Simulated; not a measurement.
**GeH8N2Si2: single points with varied inputs**

How do the results and run time of GeH8N2Si2 respond when the settings are drawn wide?

Computed with an electronic-structure code, Gaussian basis. Level: the settings change from run to run.

### Step 1. The geometry

The geometry comes from an earlier relaxation with PBE0-D4 in a triple-zeta def2 set; it is a stationary point, not always the lowest conformer.

SMILES `[NH2][Ge][N]([SiH3])[SiH3]`, 13 atoms, charge 0, spin multiplicity 1.

Atoms are counted from 1 here; the program's logs count them from 0.

Bond lengths: N1–Ge2 1.823 Å, N1–H6 1.008 Å, N1–H7 1.009 Å, Ge2–N3 1.880 Å, N3–Si4 1.735 Å, N3–Si5 1.732 Å, Si4–H8 1.488 Å, Si4–H9 1.488 Å, Si4–H10 1.489 Å, Si5–H11 1.490 Å, Si5–H12 1.488 Å, Si5–H13 1.488 Å. Angles: Ge2–N1–H6 119.0°, Ge2–N1–H7 129.1°, H6–N1–H7 111.7°, N1–Ge2–N3 99.0°, Ge2–N3–Si4 117.1°, Ge2–N3–Si5 124.5°, Si4–N3–Si5 118.3°, N3–Si4–H8 111.6°, N3–Si4–H9 107.9°, N3–Si4–H10 111.5°, H8–Si4–H9 109.0°, H8–Si4–H10 107.6°, H9–Si4–H10 109.1°, N3–Si5–H11 111.4°, N3–Si5–H12 109.0°, N3–Si5–H13 111.8°, H11–Si5–H12 108.3°, H11–Si5–H13 107.3° and more.

### Step 2. PBE/STO-3G

This run has D3(BJ) with three-body dispersion, high accuracy, the search for lower states set to full.

in.yaml

```yaml
crystal:
  periodic: [false, false, false]
  atoms:
    - {symbol: N, position_ang: [-1.031996, 1.808633, -1.468659]}
    - {symbol: Ge, position_ang: [-0.264458, 1.906517, 0.182464]}
    - {symbol: N, position_ang: [0.166217, 0.090760, 0.413352]}
    - {symbol: Si, position_ang: [0.855324, -0.370515, 1.937446]}
    - {symbol: Si, position_ang: [-0.021224, -1.125227, -0.805411]}
    - {symbol: H, position_ang: [-1.367425, 2.653996, -1.902623]}
    - {symbol: H, position_ang: [-1.253494, 0.993276, -2.020158]}
    - {symbol: H, position_ang: [-0.009368, -1.344068, 2.658266]}
    - {symbol: H, position_ang: [0.996443, 0.856888, 2.766355]}
    - {symbol: H, position_ang: [2.193965, -0.998278, 1.763601]}
    - {symbol: H, position_ang: [-1.416493, -1.161891, -1.327945]}
    - {symbol: H, position_ang: [0.293024, -2.455330, -0.216315]}
    - {symbol: H, position_ang: [0.879987, -0.889561, -1.965673]}
basis:
  gaussian: {orbitals: STO-3G}
hamiltonian: {xc: {name: PBE}, dispersion: d3bjatm}
accuracy: high
scf: {lower_state_search: full}
output: {forces: true}
```

Started as:

```
$ dft run in.yaml --threads 4 --pin off --events-out ev --progress --plain --max-ram 11315MiB
```

The log of the run, shortened:

```text
Functional definition: PBE
  name "PBE"
  cite "Perdew, Burke & Ernzerhof, Phys. Rev. Lett. 77, 3865 (1996) doi:10.1103/PhysRevLett.77.3865"
  parent pbe
[...]
1064 factors; integrals over basis functions are off by at most 1.7e-8 eV
[...]
mean field -74487.66784022 eV, -2737.3713035733 hartree, gradient 1.1e-8 eV, S^2 0.000000; 1 other end points of the search recorded, 0 dependent functions left out
[...]
reference -74487.66784308 eV, -2737.3713036787 hartree; 41, 41 occupied and 13, 13 virtual orbitals, 1064 factors
Total energy: -74488.04279835 eV, -2737.3850830304 hartree
Atom 0 at    -1.031996     1.808633    -1.468659 Å, force     2.753839     0.088937     5.386135 eV/Å
Atom 1 at    -0.264458     1.906517     0.182464 Å, force    -0.817620    -2.865686    -2.727202 eV/Å
Atom 2 at     0.166217     0.090760     0.413352 Å, force    -1.070081     3.928198    -0.717782 eV/Å
Atom 3 at     0.855324    -0.370515     1.937446 Å, force     0.701348    -0.039406     1.599147 eV/Å
Atom 4 at    -0.021224    -1.125227    -0.805411 Å, force    -0.266146    -1.457882    -1.172876 eV/Å
Atom 5 at    -1.367425     2.653996    -1.902623 Å, force    -0.728662     1.522762    -0.957287 eV/Å
Atom 6 at    -1.253494     0.993276    -2.020158 Å, force    -0.429294    -1.545728    -1.146685 eV/Å
Atom 7 at    -0.009368    -1.344068     2.658266 Å, force     0.364384     0.355289    -0.319560 eV/Å
Atom 8 at     0.996443     0.856888     2.766355 Å, force    -0.028113    -0.691316    -0.327933 eV/Å
Atom 9 at     2.193965    -0.998278     1.763601 Å, force    -0.568728     0.213388     0.070509 eV/Å
Atom 10 at    -1.416493    -1.161891    -1.327945 Å, force     0.621454    -0.004297     0.189734 eV/Å
Atom 11 at     0.293024    -2.455330    -0.216315 Å, force    -0.144209     0.604013    -0.330552 eV/Å
Atom 12 at     0.879987    -0.889561    -1.965673 Å, force    -0.388174    -0.108273     0.454353 eV/Å
Dipole moment:    -0.132302    -0.148079    -0.299762 e Å
```

Run time: 3.4 s. Hardware: 4 threads of Intel Xeon Platinum 8488C, shared host.

Largest force 6.050 eV/Å, dipole 1.73 D.

### Step 3. LC-wPBE/def2-SVP

Options: density fitting with cc-pVTZ-jkfit.

in.yaml, as its differences from that of step 2:

```diff
@@ -17,6 +17,4 @@
 basis:
-  gaussian: {orbitals: STO-3G}
-hamiltonian: {xc: {name: PBE}, dispersion: d3bjatm}
-accuracy: high
-scf: {lower_state_search: full}
+  gaussian: {orbitals: def2-SVP, fitting: {mean_field: cc-pVTZ-jkfit}}
+hamiltonian: {xc: {name: LC-wPBE}}
 output: {forces: true}
```

Same command.

The log of the run, shortened:

```text
Functional definition: LC-wPBE
  name "LC-wPBE"
  cite "Vydrov & Scuseria, J. Chem. Phys. 125, 234109 (2006) doi:10.1063/1.2409292"
  cite "Heyd & Scuseria, J. Chem. Phys. 120, 7274 (2004) doi:10.1063/1.1668634"
  cite "Ernzerhof & Perdew, J. Chem. Phys. 109, 3313 (1998) doi:10.1063/1.476928"
  cite "Perdew, Burke & Ernzerhof, Phys. Rev. Lett. 77, 3865 (1996) doi:10.1103/PhysRevLett.77.3865"
  parent pbe
[...]
847 factors; integrals over basis functions are off by at most 1.2e-1 eV
847 factors; integrals over basis functions are off by at most 1.3e-6 eV
[...]
mean field -75356.55086123 eV, -2769.3021656456 hartree, gradient 5.7e-5 eV, S^2 0.000000; 0 other end points of the search recorded, 0 dependent functions left out
[...]
reference -75356.55086124 eV, -2769.3021656459 hartree; 41, 41 occupied and 95, 95 virtual orbitals, 847 factors
[...]
Atom 3 at     0.855324    -0.370515     1.937446 Å, force     0.115313    -0.036710     0.291579 eV/Å
Atom 4 at    -0.021224    -1.125227    -0.805411 Å, force    -0.078050    -0.166568    -0.259913 eV/Å
Atom 5 at    -1.367425     2.653996    -1.902623 Å, force    -0.095610     0.254697    -0.125032 eV/Å
Atom 6 at    -1.253494     0.993276    -2.020158 Å, force    -0.054608    -0.208669    -0.157484 eV/Å
Atom 7 at    -0.009368    -1.344068     2.658266 Å, force    -0.028063    -0.052373     0.052557 eV/Å
Atom 8 at     0.996443     0.856888     2.766355 Å, force     0.019585     0.031895     0.056405 eV/Å
Atom 9 at     2.193965    -0.998278     1.763601 Å, force     0.069866    -0.032523     0.011785 eV/Å
Atom 10 at    -1.416493    -1.161891    -1.327945 Å, force    -0.054351    -0.027125    -0.026403 eV/Å
Atom 11 at     0.293024    -2.455330    -0.216315 Å, force     0.018911    -0.058449     0.022413 eV/Å
Atom 12 at     0.879987    -0.889561    -1.965673 Å, force     0.042298    -0.007627    -0.072736 eV/Å
Dipole moment:    -0.180547     0.118272    -0.300290 e Å
```

Run time: 1.5 s. Hardware: 4 threads of Intel Xeon Platinum 8488C, shared host.

Largest force 0.707 eV/Å, dipole 1.78 D.

### Step 4. r2SCAN50/x2c-TZVPPall

Options: D3(BJ) with three-body dispersion, relativity set to scalar.

in.yaml, as its differences from that of step 3:

```diff
@@ -17,4 +17,4 @@
 basis:
-  gaussian: {orbitals: def2-SVP, fitting: {mean_field: cc-pVTZ-jkfit}}
-hamiltonian: {xc: {name: LC-wPBE}}
+  gaussian: {orbitals: x2c-TZVPPall}
+hamiltonian: {xc: {name: r2SCAN50}, dispersion: d3bjatm, pseudopotentials: {relativity: scalar}}
 output: {forces: true}
```

Launched as before.

The log of the run, shortened:

```text
Functional definition: r2SCAN50
  name "r2SCAN50"
  cite "Bursch, Neugebauer, Ehlert & Grimme, J. Chem. Phys. 156, 134105 (2022) doi:10.1063/5.0086040"
  cite "Furness, Kaplan, Ning, Perdew & Sun, J. Phys. Chem. Lett. 11, 8208 (2020) doi:10.1021/acs.jpclett.0c02405"
  cite "Furness, Kaplan, Ning, Perdew & Sun, J. Phys. Chem. Lett. 11, 9248 (2020) doi:10.1021/acs.jpclett.0c03077"
  parent r2scan
[...]
1903 factors; their error is unknown
[...]
mean field -76008.72152309 eV, -2793.2689954117 hartree, gradient 6.1e-5 eV, S^2 0.000000; 0 other end points of the search recorded, 0 dependent functions left out
[...]
reference -76008.72153181 eV, -2793.2689957321 hartree; 41, 41 occupied and 265, 265 virtual orbitals, 1903 factors
Total energy: -76008.87060857 eV, -2793.2744742019 hartree
Relativity: scalar
[...]
Atom 3 at     0.855324    -0.370515     1.937446 Å, force    -0.080317     0.049978    -0.170898 eV/Å
Atom 4 at    -0.021224    -1.125227    -0.805411 Å, force    -0.002141     0.148187     0.101920 eV/Å
Atom 5 at    -1.367425     2.653996    -1.902623 Å, force     0.159321    -0.414219     0.207390 eV/Å
Atom 6 at    -1.253494     0.993276    -2.020158 Å, force     0.104277     0.411532     0.267020 eV/Å
Atom 7 at    -0.009368    -1.344068     2.658266 Å, force     0.149592     0.164091    -0.122244 eV/Å
Atom 8 at     0.996443     0.856888     2.766355 Å, force    -0.022326    -0.203619    -0.137232 eV/Å
Atom 9 at     2.193965    -0.998278     1.763601 Å, force    -0.227834     0.106030     0.030494 eV/Å
Atom 10 at    -1.416493    -1.161891    -1.327945 Å, force     0.240296     0.004524     0.094015 eV/Å
Atom 11 at     0.293024    -2.455330    -0.216315 Å, force    -0.045366     0.221946    -0.087324 eV/Å
Atom 12 at     0.879987    -0.889561    -1.965673 Å, force    -0.152153    -0.039649     0.198082 eV/Å
Dipole moment:    -0.157253     0.157765    -0.231273 e Å
```

Run time: 8.5 s. Hardware: 4 threads of Intel Xeon Platinum 8488C, shared host; peak memory 1.3 GiB.

Largest force 0.589 eV/Å, dipole 1.54 D.

### Step 5. PBE0-DH/def2-mTZVPP

Set apart from the defaults: atoms shaken by 0.03 Å, density fitting with cc-pVTZ-jkfit, high accuracy.

in.yaml

```yaml
crystal:
  periodic: [false, false, false]
  atoms:
    - {symbol: N, position_ang: [-1.028920, 1.810709, -1.444408]}
    - {symbol: Ge, position_ang: [-0.287157, 1.883902, 0.144701]}
    - {symbol: N, position_ang: [0.138634, 0.125156, 0.466350]}
    - {symbol: Si, position_ang: [0.867280, -0.421464, 1.894958]}
    - {symbol: Si, position_ang: [-0.050583, -1.150392, -0.821274]}
    - {symbol: H, position_ang: [-1.338901, 2.660221, -1.879233]}
    - {symbol: H, position_ang: [-1.263104, 1.021954, -1.981738]}
    - {symbol: H, position_ang: [-0.011293, -1.338755, 2.661657]}
    - {symbol: H, position_ang: [1.010572, 0.855887, 2.780741]}
    - {symbol: H, position_ang: [2.219896, -0.987470, 1.740510]}
    - {symbol: H, position_ang: [-1.466675, -1.129898, -1.297301]}
    - {symbol: H, position_ang: [0.329586, -2.498847, -0.236063]}
    - {symbol: H, position_ang: [0.888549, -0.847350, -1.960707]}
basis:
  gaussian: {orbitals: def2-mTZVPP, fitting: {mean_field: cc-pVTZ-jkfit}}
hamiltonian: {xc: {name: PBE0-DH}}
accuracy: high
```

Same command.

The log of the run, shortened:

```text
Functional definition: PBE0-DH
  name "PBE0-DH"
  cite "Brémond & Adamo, J. Chem. Phys. 135, 024106 (2011) doi:10.1063/1.3604569"
  cite "Perdew, Burke & Ernzerhof, Phys. Rev. Lett. 77, 3865 (1996) doi:10.1103/PhysRevLett.77.3865"
[...]
847 factors; integrals over basis functions are off by at most 2.5e-1 eV
[...]
mean field -75361.53644480 eV, -2769.4853824624 hartree, gradient 2.2e-8 eV, S^2 0.000000; 0 other end points of the search recorded, 0 dependent functions left out
21 core orbitals not correlated: weight in the atoms' cores, before any rotation towards them, 1.000 or more for the frozen orbitals, at most 0.000 for the correlated occupied ones
reference -75361.53644717 eV, -2769.4853825496 hartree; 20, 20 occupied and 137, 137 virtual orbitals, 847 factors
second order -27.28660255 eV of doubles, -0.00000000 eV of singles
Total energy: -75364.94727249 eV, -2769.6107280681 hartree
```

It took 4.7 s on 4 threads of Intel Xeon Platinum 8488C, shared host.

### Step 6. B97M-V/aug-cc-pVTZ

Set apart from the defaults: atoms shaken by 0.08 Å.

in.yaml

```yaml
crystal:
  periodic: [false, false, false]
  atoms:
    - {symbol: N, position_ang: [-1.034608, 2.010482, -1.402789]}
    - {symbol: Ge, position_ang: [-0.328542, 2.011635, 0.222385]}
    - {symbol: N, position_ang: [-0.062831, 0.048280, 0.519594]}
    - {symbol: Si, position_ang: [0.890938, -0.393362, 1.964580]}
    - {symbol: Si, position_ang: [-0.007263, -1.133734, -0.795262]}
    - {symbol: H, position_ang: [-1.293936, 2.761509, -1.852150]}
    - {symbol: H, position_ang: [-1.170400, 0.880212, -2.051341]}
    - {symbol: H, position_ang: [0.018894, -1.401524, 2.819628]}
    - {symbol: H, position_ang: [0.838422, 0.848806, 2.796468]}
    - {symbol: H, position_ang: [2.198578, -1.011483, 1.727102]}
    - {symbol: H, position_ang: [-1.403052, -1.273030, -1.424923]}
    - {symbol: H, position_ang: [0.372265, -2.524631, -0.283339]}
    - {symbol: H, position_ang: [0.888348, -0.803044, -1.866178]}
basis:
  gaussian: {orbitals: aug-cc-pVTZ}
hamiltonian: {xc: {name: B97M-V}}
output: {forces: true}
```

The command is unchanged.

The log of the run, shortened:

```text
Functional definition: B97M-V
  name "B97M-V"
  cite "Mardirossian & Head-Gordon, J. Chem. Phys. 142, 074111 (2015) doi:10.1063/1.4907719"
  cite "Becke, J. Chem. Phys. 107, 8554 (1997) doi:10.1063/1.475007"
  cite "Vydrov & Van Voorhis, J. Chem. Phys. 133, 244103 (2010) doi:10.1063/1.3521275"
  # Of w^i u^j: cxij and so on, Table III.
[...]
  gx(w, u) = cx00 + cx01*u + cx02*u^2 + (cx10 + cx11*u)*w
  gss(w, u) = css00 + css02*u^2 + css10*w + (css32*w^3 + css42*w^4)*u^2
  gos(w, u) = cos00 + cos01*u + cos03*u^3 + cos10*w + cos32*w^3*u^2
[...]
      + integral(e_c_pw_mod_opposite_spin*gos(b97_w_opposite, b97_u_opposite)) + vv10(b, c)
2025 factors; their error is unknown
[...]
mean field -75371.60490858 eV, -2769.8553916815 hartree, gradient 5.0e-5 eV, S^2 0.000000; 0 other end points of the search recorded, 0 dependent functions left out
[...]
Atom 3 at     0.890938    -0.393362     1.964580 Å, force    -2.742950    -0.076067     0.347900 eV/Å
Atom 4 at    -0.007263    -1.133734    -0.795262 Å, force    -1.440992    -0.283246     1.284805 eV/Å
Atom 5 at    -1.293936     2.761509    -1.852150 Å, force    -1.754874     4.433980    -3.222116 eV/Å
Atom 6 at    -1.170400     0.880212    -2.051341 Å, force     0.280029     4.980167     2.317369 eV/Å
Atom 7 at     0.018894    -1.401524     2.819628 Å, force     0.874230     0.583562    -0.723573 eV/Å
Atom 8 at     0.838422     0.848806     2.796468 Å, force     0.542272    -0.108847    -0.076169 eV/Å
Atom 9 at     2.198578    -1.011483     1.727102 Å, force     0.352428     0.073813    -0.103447 eV/Å
Atom 10 at    -1.403052    -1.273030    -1.424923 Å, force     0.605798     0.095582     0.195656 eV/Å
Atom 11 at     0.372265    -2.524631    -0.283339 Å, force    -0.131299     0.658388    -0.103753 eV/Å
Atom 12 at     0.888348    -0.803044    -1.866178 Å, force     0.667030     0.306762    -0.709371 eV/Å
Dipole moment:     0.007355     0.271536    -0.353775 e Å
```

It took 22 s on 4 threads of Intel Xeon Platinum 8488C, shared host; peak memory 1.3 GiB.

Largest force 9.793 eV/Å, dipole 2.14 D.

(Continued in part 2 of 2.)
